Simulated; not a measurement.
# WC: single points about a listed cell

A set of self-consistent runs on WC under moves of single atoms, random distortions, further strains and shifts, swapped elements, to map its energy surface near the listed cell.

Program: an electronic-structure code. Level of theory: DFT PBE, scalar-relativistic, plane waves, PAW. These are calculated values, not measurements.

### Step 1. The system as given

Symmetry: Fm-3m, No. 225, cubic system. Conventional cell: a = 4.385 Å, b = 4.385 Å, c = 4.385 Å, α = 90.00°, β = 90.00°, γ = 90.00°. Around W (site symmetry m-3m) lie 6 C at 2.19 Å. C (site symmetry m-3m) has 6 W at 2.19 Å as nearest neighbours.

Coordinates:

```
W C
1.0
     0.00000    2.19268    2.19268
     2.19268    0.00000    2.19268
     2.19268    2.19268    0.00000
W C
1 1
Cartesian
  0.0000 0.0000 0.0000
  2.1927 2.1927 2.1927
```

The structure comes from the Materials Project (structure only).

### Step 2. A distortion of lower symmetry

What differs from the listed cell: strain xx, yy, zz, yz, xz, xy = +0.7, +0.7, +0.7, +2.0, +2.0, -2.0 %.

input.yaml

```yaml
crystal:
  lattice:
    - [0.0, 2.2508339797, 2.2508339797]
    - [2.2508339797, 0.0, 2.2508339797]
    - [2.1631266197, 2.1631266197, 0.08770736]
  atoms:
    - { symbol: W, position: [0.0, 0.0, 0.0] }
    - { symbol: C, position: [0.5, 0.5, 0.5] }
basis:
  ecutwfc: 420
kpoints:
  mp_grid: { grid: [15, 15, 14] }
hamiltonian:
  xc: pbe
scf:
  occupations: { method: gaussian, width: 0.1 }
output:
  forces: true
  stress: true
  eigenvalues: true
  populations: true
```

Launch:

```sh
$ dft run input.yaml --threads 1 --pin off --max-ram 1331MiB --backend cpu --events-out ev --progress --plain --runs-dir out
```

Output, shortened:

```text
Warning: crystal.symmetry: narrowed to the stabiliser of the k-point mesh — unitary ops 12 → 4; excluded 8 operations that carry a point of the 15×15×14 mesh (shift [0, 0, 0]) off the mesh (the run samples exactly the mesh kpoints.mp_grid names, as under crystal.symmetry.detect: false, [...]
Warning: RAYON_NUM_THREADS=1 ignored (pool sized by the plan → 1); use --threads N
[...]
Pseudopotentials: kind: paw
Pseudopotential: W, paw, valence charge 14, recommended cutoff 420 eV (normal), W.paw
Pseudopotential: C, paw, valence charge 4, recommended cutoff 420 eV (normal), C.paw
Functional definition: PBE
[...]
Crystal: 2 atoms, lattice volume = 21.474 Å³
Basis set: ecut = 420 eV, 423 PW (Γ), exchange–correlation on 48×48×48 points (8 copies of the dense FFT grid, shifted against one another)
Bands: 13, of which v1, the nominal top of the filled ones, is band 9 counted from 1 (8 counted from 0)
Symmetry: 4 space group operations
k-points: 848 of 3150
[...]
SCF iter   1: F=—  HF=-10635.117617 eV  |F-HF|=—  |Δ(HF+E_count)|=         —  Δρ=6.49e-3  dr2=8.93e-3  ethr=1.77e-3  ⟨swp⟩=5.0  Hψ=122532  notcnv=0  defer=881
[...]
SCF iter   6: F=-10635.116202 eV  HF=-10635.116202 eV  |F-HF|=9.09e-12  |Δ(HF+E_count)|=   1.67e-8  Δρ=9.88e-7  dr2=1.30e-10  ethr=1.98e-10  ⟨swp⟩=6.2  Hψ=59984  notcnv=0
[...]
SCF converged after 6 iterations
Free energy (F): -10635.116202 eV
[...]
E sigma→0 (E₀):  -10635.113366 eV
Entropy (-TS):   -0.005673 eV (-2.836 meV/atom)
Fermi energy:    21.285802 eV
[...]
--- Forces (eV/Å), atoms counted from 1 ---
  atom   1  W      0.00000000     0.00000000     0.00000000
  atom   2  C      0.00000000     0.00000000     0.00000000
[...]
--- Stress (GPa, compression-positive) ---
       -7.533362       4.778343      -4.954195
        4.778343      -7.533362      -4.954195
       -4.954195      -4.954195      -7.474219
  P = ⅓ Tr σ = -7.5136 GPa (-75.136 kbar)
--- Band table (eV; the first three rows and the last of 848) ---
  k-point 0: bands = ["-54.0556", "-18.1151", "-18.1139", "-18.0264", "5.6876", "18.3314", "18.3316", "19.1953", "20.1649", "20.1651", "20.4364", "20.4368", "20.6245", "27.6221", "31.0836", "43.7461", "43.7465"]
[...]
--- Löwdin populations: 2 sites ---
  site symbol       q [e]
     0      W     13.1333
     1      C      4.7985
  spilling = 0.003786 (of n_electrons = 18.000000)
```

Wall time 40 s (1 thread of Arm Neoverse N1, shared host); peak memory 0.53 GiB.

Per atom:

```tsv
atom	Löwdin electrons
W1	13.13
C2	4.80
```

### Step 3. Changed: lower_state_search standard, scf.algorithm density_mixing

input.yaml, as its differences from that of step 2:

```diff
@@ -16,6 +16,7 @@
   occupations: { method: gaussian, width: 0.1 }
+  lower_state_search: standard
+  algorithm: density_mixing
 output:
   forces: true
+  eigenvalues: true
   stress: true
-  eigenvalues: true
-  populations: true
```

Launch:

```sh
$ dft run input.yaml --threads 1 --pin off --max-ram 1331MiB --backend cpu --events-out ev --progress --plain --runs-dir out
```

Output, shortened:

```text
Warning: crystal.symmetry: narrowed to the stabiliser of the k-point mesh — unitary ops 12 → 4; excluded 8 operations that carry a point of the 15×15×14 mesh (shift [0, 0, 0]) off the mesh (the run samples exactly the mesh kpoints.mp_grid names, as under crystal.symmetry.detect: false, [...]
Warning: RAYON_NUM_THREADS=1 ignored (pool sized by the plan → 1); use --threads N
[...]
[... 4 set-up lines as earlier in the session ...]
[...]
Crystal: 2 atoms, lattice volume = 21.474 Å³
Basis set: ecut = 420 eV, 423 PW (Γ), exchange–correlation on 48×48×48 points (8 copies of the dense FFT grid, shifted against one another)
Bands: 13, of which v1, the nominal top of the filled ones, is band 9 counted from 1 (8 counted from 0)
[... 1 set-up line as earlier in the session ...]
k-points: 848 of 3150
[...]
SCF iter   1: F=—  HF=-10635.117617 eV  |F-HF|=—  |Δ(HF+E_count)|=         —  Δρ=6.49e-3  dr2=8.93e-3  ethr=1.77e-3  ⟨swp⟩=5.0  Hψ=122532  notcnv=0  defer=881
[...]
SCF iter   6: F=-10635.116202 eV  HF=-10635.116202 eV  |F-HF|=9.09e-12  |Δ(HF+E_count)|=   1.67e-8  Δρ=9.88e-7  dr2=1.30e-10  ethr=1.98e-10  ⟨swp⟩=6.2  Hψ=59984  notcnv=0
[...]
SCF converged after 6 iterations
Free energy (F): -10635.116202 eV
[...]
E sigma→0 (E₀):  -10635.113366 eV
Entropy (-TS):   -0.005673 eV (-2.836 meV/atom)
Fermi energy:    21.285802 eV
[...]
--- Forces (eV/Å), atoms counted from 1 ---
  atom   1  W      0.00000000     0.00000000     0.00000000
  atom   2  C      0.00000000     0.00000000     0.00000000
[...]
--- Stress (GPa, compression-positive) ---
       -7.533362       4.778343      -4.954196
        4.778343      -7.533362      -4.954196
       -4.954196      -4.954196      -7.474219
  P = ⅓ Tr σ = -7.5136 GPa (-75.136 kbar)
--- Band table (eV; the first three rows and the last of 848) ---
  k-point 0: bands = ["-54.0556", "-18.1151", "-18.1139", "-18.0264", "5.6876", "18.3314", "18.3316", "19.1953", "20.1649", "20.1651", "20.4364", "20.4368", "20.6245", "27.6221", "31.0836", "43.7461", "43.7465"]
[...]
```

It took 32 s on 1 thread of Arm Neoverse N1, shared host; peak memory 0.55 GiB.

```tsv
run	ending	energy change	pressure (GPa)	gap (eV)	force (eV/Å)	cycles	time
step 2	converged	0	-7.5	0.00	0.00	6	40 s
variant	converged	0.0 meV/atom	-7.5	0.00	0.00	6	32 s
```

The changed input (search for lower states and solver) leaves the energy the same to the digits printed.

### Step 4. Substitution of an element, cell strained: C → Sn, first probe

Against the listed cell: Sn takes all sites of C, and lengths are scaled by 1.159 as a first guess of the size; strain xx, yy, zz, yz, xz, xy = -2.5, -2.5, -2.5, +0.0, +0.0, +0.0 %.

input.yaml

```yaml
crystal:
  lattice:
    - [0.0, 2.4779694719, 2.4779694719]
    - [2.4779694719, 0.0, 2.4779694719]
    - [2.4779694719, 2.4779694719, 0.0]
  atoms:
    - { symbol: W, position: [0.0, 0.0, 0.0] }
    - { symbol: Sn, position: [0.5, 0.5, 0.5] }
basis:
  ecutwfc: 420
kpoints:
  mp_grid: { grid: [6, 6, 6] }
hamiltonian:
  xc: pbe
scf:
  occupations: { method: gaussian, width: 0.1 }
output:
  forces: true
  stress: true
  eigenvalues: true
```

Launch:

```sh
$ dft run input.yaml --threads 1 --pin off --max-ram 1331MiB --backend cpu --events-out ev --progress --plain --runs-dir out
```

Output, shortened:

```text
Warning: RAYON_NUM_THREADS=1 ignored (pool sized by the plan → 1); use --threads N
[...]
[... 2 set-up lines as earlier in the session ...]
Pseudopotential: Sn, paw, valence charge 14, recommended cutoff 420 eV (normal), Sn.paw
[... 1 set-up line as earlier in the session ...]
[...]
Crystal: 2 atoms, lattice volume = 30.431 Å³
Basis set: ecut = 420 eV, 609 PW (Γ), exchange–correlation on 48×48×48 points (8 copies of the dense FFT grid, shifted against one another)
Bands: 18, of which v1, the nominal top of the filled ones, is band 14 counted from 1 (13 counted from 0)
Symmetry: 48 space group operations
Space group: Fm-3m (ITA 225), of the structure as read, at distance tolerance 3.1e-5 Å
k-points: 16 of 216
[...]
SCF iter   1: F=—  HF=-16403.603842 eV  |F-HF|=—  |Δ(HF+E_count)|=         —  Δρ=1.06e-2  dr2=2.03e-2  ethr=1.77e-3  ⟨swp⟩=5.4  Hψ=1481  notcnv=0
[...]
SCF iter   6: F=-16403.598784 eV  HF=-16403.598784 eV  |F-HF|=3.86e-10  |Δ(HF+E_count)|=   3.25e-8  Δρ=3.43e-6  dr2=1.63e-9  ethr=3.57e-10  ⟨swp⟩=6.2  Hψ=1213  notcnv=0
[...]
SCF converged after 6 iterations
Free energy (F): -16403.598784 eV
[...]
E sigma→0 (E₀):  -16403.592419 eV
Entropy (-TS):   -0.012730 eV (-6.365 meV/atom)
Fermi energy:    22.654886 eV
[...]
--- Forces (eV/Å), atoms counted from 1 ---
  atom   1  W     -0.00000000     0.00000000     0.00000000
  atom   2  Sn     0.00000000    -0.00000000    -0.00000000
[...]
--- Stress (GPa, compression-positive) ---
       92.045572       0.000000      -0.000000
        0.000000      92.045572       0.000000
        0.000000       0.000000      92.045572
  P = ⅓ Tr σ = 92.0456 GPa (920.456 kbar)
--- Band table (eV; the first three rows and the last of 16) ---
  k-point 0: bands = ["-51.1725", "-15.6284", "-15.6284", "-15.6284", "0.5114", "0.5114", "0.7598", "0.7598", "0.7598", "9.2496", "20.7984", "20.7984", "20.7984", "22.2616", "22.2616", "27.1147", "27.1147", "27.1147"]
[...]
```

It took 1.5 s on 1 thread of Arm Neoverse N1, shared host; peak memory 0.29 GiB.

### Step 5. Substitution of an element, cell strained: C → Sn

input.yaml, as its differences from that of step 4:

```diff
@@ -11,3 +11,3 @@
 kpoints:
-  mp_grid: { grid: [6, 6, 6] }
+  mp_grid: { grid: [14, 14, 14] }
 hamiltonian:
```

Launch:

```sh
$ dft run input.yaml --threads 1 --pin off --max-ram 1331MiB --backend cpu --events-out ev --progress --plain --runs-dir out
```

Output, shortened:

```text
Warning: RAYON_NUM_THREADS=1 ignored (pool sized by the plan → 1); use --threads N
[...]
[... 4 set-up lines as earlier in the session ...]
[...]
Crystal: 2 atoms, lattice volume = 30.431 Å³
Basis set: ecut = 420 eV, 609 PW (Γ), exchange–correlation on 48×48×48 points (8 copies of the dense FFT grid, shifted against one another)
Bands: 18, of which v1, the nominal top of the filled ones, is band 14 counted from 1 (13 counted from 0)
[... 2 set-up lines as earlier in the session ...]
k-points: 104 of 2744
[...]
SCF iter   1: F=—  HF=-16403.593300 eV  |F-HF|=—  |Δ(HF+E_count)|=         —  Δρ=1.02e-2  dr2=2.23e-2  ethr=1.77e-3  ⟨swp⟩=5.5  Hψ=9788  notcnv=0
[...]
SCF iter   6: F=-16403.587672 eV  HF=-16403.587672 eV  |F-HF|=4.33e-9  |Δ(HF+E_count)|=   1.65e-7  Δρ=1.44e-5  dr2=3.96e-8  ethr=3.57e-10  ⟨swp⟩=6.6  Hψ=8541  notcnv=0
[...]
SCF converged after 6 iterations
Free energy (F): -16403.587672 eV
[...]
E sigma→0 (E₀):  -16403.582129 eV
Entropy (-TS):   -0.011085 eV (-5.543 meV/atom)
Fermi energy:    22.648366 eV
[...]
--- Forces (eV/Å), atoms counted from 1 ---
  atom   1  W     -0.00000000     0.00000000    -0.00000000
  atom   2  Sn     0.00000000    -0.00000000     0.00000000
[...]
--- Stress (GPa, compression-positive) ---
       92.363269       0.000000       0.000000
       -0.000000      92.363269      -0.000000
        0.000000       0.000000      92.363269
  P = ⅓ Tr σ = 92.3633 GPa (923.633 kbar)
--- Band table (eV; the first three rows and the last of 104) ---
  k-point 0: bands = ["-51.1934", "-15.6478", "-15.6478", "-15.6478", "0.5302", "0.5302", "0.7786", "0.7786", "0.7786", "9.2522", "20.7893", "20.7893", "20.7893", "22.2527", "22.2527", "27.1205", "27.1205", "27.1205"]
[...]
```

Run time: 5 s. Hardware: 1 thread of Arm Neoverse N1, shared host; peak memory 0.35 GiB.

### Step 6. One atom moved

What differs from the listed cell: atom 2 (C) moved by 0.09 Å.

input.yaml

```yaml
crystal:
  lattice:
    - [0.0, 2.192684, 2.192684]
    - [2.192684, 0.0, 2.192684]
    - [2.192684, 2.192684, 0.0]
  atoms:
    - { symbol: W, position: [0.0, 0.0, 0.0] }
    - { symbol: C, position: [0.4794772069, 0.5205227931, 0.5205227931] }
basis:
  ecutwfc: 420
kpoints:
  mp_grid: { grid: [14, 14, 14] }
hamiltonian:
  xc: pbe
scf:
  occupations: { method: gaussian, width: 0.1 }
output:
  forces: true
  stress: true
  eigenvalues: true
```

Launch:

```sh
$ dft run input.yaml --threads 1 --pin off --max-ram 1331MiB --backend cpu --events-out ev --progress --plain --runs-dir out
```

Output, shortened:

```text
Warning: RAYON_NUM_THREADS=1 ignored (pool sized by the plan → 1); use --threads N
[...]
[... 4 set-up lines as earlier in the session ...]
[...]
Crystal: 2 atoms, lattice volume = 21.084 Å³
Basis set: ecut = 420 eV, 411 PW (Γ), exchange–correlation on 48×48×48 points (8 copies of the dense FFT grid, shifted against one another)
Bands: 13, of which v1, the nominal top of the filled ones, is band 9 counted from 1 (8 counted from 0)
Symmetry: 8 space group operations
Space group: I4mm (ITA 107), of the structure as read, at distance tolerance 2.8e-5 Å
k-points: 244 of 2744 (time reversal used)
[...]
SCF iter   1: F=—  HF=-10635.135605 eV  |F-HF|=—  |Δ(HF+E_count)|=         —  Δρ=5.54e-3  dr2=6.85e-3  ethr=1.77e-3  ⟨swp⟩=5.0  Hψ=35452  notcnv=0  defer=236
[...]
SCF iter   6: F=-10635.134921 eV  HF=-10635.134921 eV  |F-HF|=2.78e-9  |Δ(HF+E_count)|=   1.09e-8  Δρ=6.63e-6  dr2=6.49e-9  ethr=3.90e-10  ⟨swp⟩=6.2  Hψ=17983  notcnv=0
[...]
SCF converged after 6 iterations
Free energy (F): -10635.134921 eV
[...]
E sigma→0 (E₀):  -10635.131566 eV
Entropy (-TS):   -0.006709 eV (-3.355 meV/atom)
Fermi energy:    21.728322 eV
[...]
--- Forces (eV/Å), atoms counted from 1 ---
  atom   1  W      0.63280279     0.00000000     0.00000000
  atom   2  C     -0.63276943    -0.00000000    -0.00000000
[...]
--- Stress (GPa, compression-positive) ---
        2.874868       0.000000       0.000000
        0.000000      -1.461323      -0.000000
        0.000000      -0.000000      -1.461323
  P = ⅓ Tr σ = -0.0159 GPa (-0.159 kbar)
--- Band table (eV; the first three rows and the last of 244) ---
  k-point 0: bands = ["-53.5916", "-17.6303", "-17.6231", "-17.6231", "5.9751", "18.8087", "18.8087", "19.0285", "19.8588", "20.8188", "20.9581", "20.9581", "21.7435", "28.1769", "31.4257", "44.7650", "44.7650"]
[...]
```

It took 16 s on 1 thread of Arm Neoverse N1, shared host; peak memory 0.38 GiB.

Sizes of the forces (eV/Å): W1 0.63, C2 0.63.

### Step 7. Random moves and strain, cell strained

Against the listed cell: strain xx, yy, zz, yz, xz, xy = -2.1, -1.8, +1.0, +1.3, +3.0, -0.2 %; atoms moved by 0.15 Å root mean square, at most 0.15 Å.

input.yaml

```yaml
crystal:
  lattice:
    - [0.0603865174, 2.1820494826, 2.243247293]
    - [2.2116945703, 0.0230889625, 2.2805448479]
    - [2.1405200476, 2.1481725148, 0.0942634852]
  atoms:
    - { symbol: W, position: [-0.0317578821, -0.0363777909, 0.0377368558] }
    - { symbol: C, position: [0.5317578821, 0.5363777909, 0.4622631442] }
basis:
  ecutwfc: 420
kpoints:
  mp_grid: { grid: [14, 14, 16] }
hamiltonian:
  xc: pbe
scf:
  occupations: { method: gaussian, width: 0.1 }
output:
  forces: true
  stress: true
  eigenvalues: true
```

Launch:

```sh
$ dft run input.yaml --threads 1 --pin off --max-ram 1331MiB --backend cpu --events-out ev --progress --plain --runs-dir out
```

Output, shortened:

```text
Warning: RAYON_NUM_THREADS=1 ignored (pool sized by the plan → 1); use --threads N
[...]
[... 4 set-up lines as earlier in the session ...]
[...]
Crystal: 2 atoms, lattice volume = 20.448 Å³
Basis set: ecut = 420 eV, 391 PW (Γ), exchange–correlation on 48×48×48 points (8 copies of the dense FFT grid, shifted against one another)
Bands: 13, of which v1, the nominal top of the filled ones, is band 9 counted from 1 (8 counted from 0)
Symmetry: 1 space group operations
Space group: P1 (ITA 1), of the structure as read, at distance tolerance 2.7e-5 Å
k-points: 1572 of 3136 (time reversal used)
[...]
SCF iter   1: F=—  HF=-10634.780338 eV  |F-HF|=—  |Δ(HF+E_count)|=         —  Δρ=5.93e-3  dr2=2.73e-3  ethr=1.77e-3  ⟨swp⟩=5.0  Hψ=99294  notcnv=0
[...]
SCF iter   6: F=-10634.781545 eV  HF=-10634.781545 eV  |F-HF|=1.75e-9  |Δ(HF+E_count)|=   3.98e-9  Δρ=4.01e-6  dr2=2.71e-9  ethr=1.92e-10  ⟨swp⟩=2.1  Hψ=73886  notcnv=0
[...]
SCF converged after 6 iterations
Free energy (F): -10634.781545 eV
[...]
E sigma→0 (E₀):  -10634.779311 eV
Entropy (-TS):   -0.004469 eV (-2.234 meV/atom)
Fermi energy:    22.280360 eV
[...]
--- Forces (eV/Å), atoms counted from 1 ---
  atom   1  W      0.14981323    -0.17175012     2.70808913
  atom   2  C     -0.14980380     0.17175263    -2.70803902
[...]
--- Stress (GPa, compression-positive) ---
       16.283916       1.042734      -6.389577
        1.042734      12.769130      -1.967923
       -6.389575      -1.967922      46.090812
  P = ⅓ Tr σ = 25.0480 GPa (250.480 kbar)
--- Band table (eV; the first three rows and the last of 1572) ---
  k-point 0: bands = ["-52.7227", "-16.8737", "-16.7618", "-16.7282", "6.5000", "18.2438", "18.2620", "18.6854", "19.6644", "21.8149", "23.1424", "23.2295", "25.0486"]
[...]
```

Wall time 68 s (1 thread of Arm Neoverse N1, shared host); peak memory 0.78 GiB.

Sizes of the forces (eV/Å): W1 2.72, C2 2.72.

### Step 8. All points side by side

| step | case | energy (meV/atom) | pressure (GPa) | largest force (eV/Å) | gap on the mesh (eV) |
| --- | --- | --- | --- | --- | --- |
| 2 | a distortion of lower symmetry | +0.0 | -7.5 | 0.00 | 0.00 |
| 5 | substitution of an element, cell strained: C → Sn | n/a | 92.4 | 0.00 | 0.00 |
| 6 | one atom moved | -9.1* | 0.0 | 0.63 | 0.00 |
| 7 | random moves and strain, cell strained | +167.0* | 25.0 | 2.72 | 0.00 |

Energies are counted from step 2, with the smearing taken to zero; a star marks another k mesh, which can shift energies by itself, so starred rows don't rank against the others. Other atoms or functionals have another zero of energy (n/a). A gap of 0.00 means none on the mesh at this level.

Among the distorted cells of the listed formula and level the largest force, 2.72 eV/Å, comes in step 7, shared by 2 atoms. The distorted cells of the listed formula and level show no gap on the mesh. The runs treat W without spin-orbit coupling.
